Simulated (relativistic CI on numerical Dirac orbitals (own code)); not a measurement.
# Ions with 73 electrons, Np²⁰⁺ to Es²⁶⁺: levels along an isoelectronic sequence

Aim: follow the lowest levels of 73-electron ions as the nuclear charge grows, with one list of configurations.

Method: Dirac-Coulomb-Breit CI, KLI orbitals optimised for each configuration, model QED (radiative potential, 1s self-energy scaled to tabulated hydrogen-like ionisation energies). Code: relativistic CI on numerical Dirac orbitals (own code) version 2.

**1. What is computed**

```
electrons      : 73
ions           : Np²⁰⁺, Pu²¹⁺, Am²²⁺, Cm²³⁺, Bk²⁴⁺, Cf²⁵⁺, Es²⁶⁺
configurations : [Xe] 4f14 5d5; [Xe] 4f14 5d3 6s2; [Xe] 4f14 5d4 6s; [Xe] 4f14 5d4 5f; [Kr] 4d10 4f14 5s2 5p4 5d7; [Kr] 4d10 4f14 5s 5p6 5d6
```

**2. Np²⁰⁺ (Z = 93)**

Settings of the run:

```ini
atom Np  Z=93  charge=20  electrons=73
nucleus A=237  rms_radius_fm=5.7436
hamiltonian dirac-coulomb  breit=on  qed=on  c_scale=1
orbitals kli  potential=per-configuration
slater_scale 1
correlation none
mixing on
configurations
  [Xe] 4f14 5d5
  [Xe] 4f14 5d3 6s2
  [Xe] 4f14 5d4 6s
  [Xe] 4f14 5d4 5f
  [Kr] 4d10 4f14 5s2 5p4 5d7
  [Kr] 4d10 4f14 5s 5p6 5d6
end
```

**3. Pu²¹⁺ (Z = 94)**

Settings: those of step 2 with these lines changed.

```diff
@@ -1,3 +1,3 @@
-atom Np  Z=93  charge=20  electrons=73
-nucleus A=237  rms_radius_fm=5.7436
+atom Pu  Z=94  charge=21  electrons=73
+nucleus A=244  rms_radius_fm=5.8948
 hamiltonian dirac-coulomb  breit=on  qed=on  c_scale=1
```

**4. Am²²⁺ (Z = 95)**

Settings: those of step 3 with these lines changed.

```diff
@@ -1,3 +1,3 @@
-atom Pu  Z=94  charge=21  electrons=73
-nucleus A=244  rms_radius_fm=5.8948
+atom Am  Z=95  charge=22  electrons=73
+nucleus A=243  rms_radius_fm=5.9048
 hamiltonian dirac-coulomb  breit=on  qed=on  c_scale=1
```

**5. Cm²³⁺ (Z = 96)**

Settings: those of step 4 with these lines changed.

```diff
@@ -1,3 +1,3 @@
-atom Am  Z=95  charge=22  electrons=73
-nucleus A=243  rms_radius_fm=5.9048
+atom Cm  Z=96  charge=23  electrons=73
+nucleus A=247  rms_radius_fm=5.8153
 hamiltonian dirac-coulomb  breit=on  qed=on  c_scale=1
```

**6. Bk²⁴⁺ (Z = 97)**

Settings: those of step 5 with these lines changed.

```diff
@@ -1,2 +1,2 @@
-atom Cm  Z=96  charge=23  electrons=73
+atom Bk  Z=97  charge=24  electrons=73
 nucleus A=247  rms_radius_fm=5.8153
```

**7. Cf²⁵⁺ (Z = 98)**

Settings: those of step 6 with these lines changed.

```diff
@@ -1,3 +1,3 @@
-atom Bk  Z=97  charge=24  electrons=73
-nucleus A=247  rms_radius_fm=5.8153
+atom Cf  Z=98  charge=25  electrons=73
+nucleus A=251  rms_radius_fm=5.8435
 hamiltonian dirac-coulomb  breit=on  qed=on  c_scale=1
```

**8. Es²⁶⁺ (Z = 99)**

Settings: those of step 7 with these lines changed.

```diff
@@ -1,3 +1,3 @@
-atom Cf  Z=98  charge=25  electrons=73
-nucleus A=251  rms_radius_fm=5.8435
+atom Es  Z=99  charge=26  electrons=73
+nucleus A=252  rms_radius_fm=5.8505
 hamiltonian dirac-coulomb  breit=on  qed=on  c_scale=1
```

(Steps that only read results are left out.)

Before running it: what results should come out? Wanted: lowest level, first ion; lowest level, last ion; changes of the lowest level; mean jj purity of the low levels.

**Answer**, as computed:

```
                        quantity              value
         lowest level, first ion  5d5 [5d5/2] J=5/2
          lowest level, last ion  5d5 [5d5/2] J=5/2
     changes of the lowest level               none
mean jj purity of the low levels         92 to 96 %
```

In words: The lowest level stays 5d5 [5d5/2] J=5/2 throughout. Only the listed configurations are in the model, so lower levels can be missing. NIST names the ground level of Np²⁰⁺ 6S5/2. NIST names the ground level of Pu²¹⁺ 6S5/2.

Cost: 7 timed runs behind this needed 0.42 to 0.44 s of wall time each (median 0.43 s), on one thread (processor not recorded).
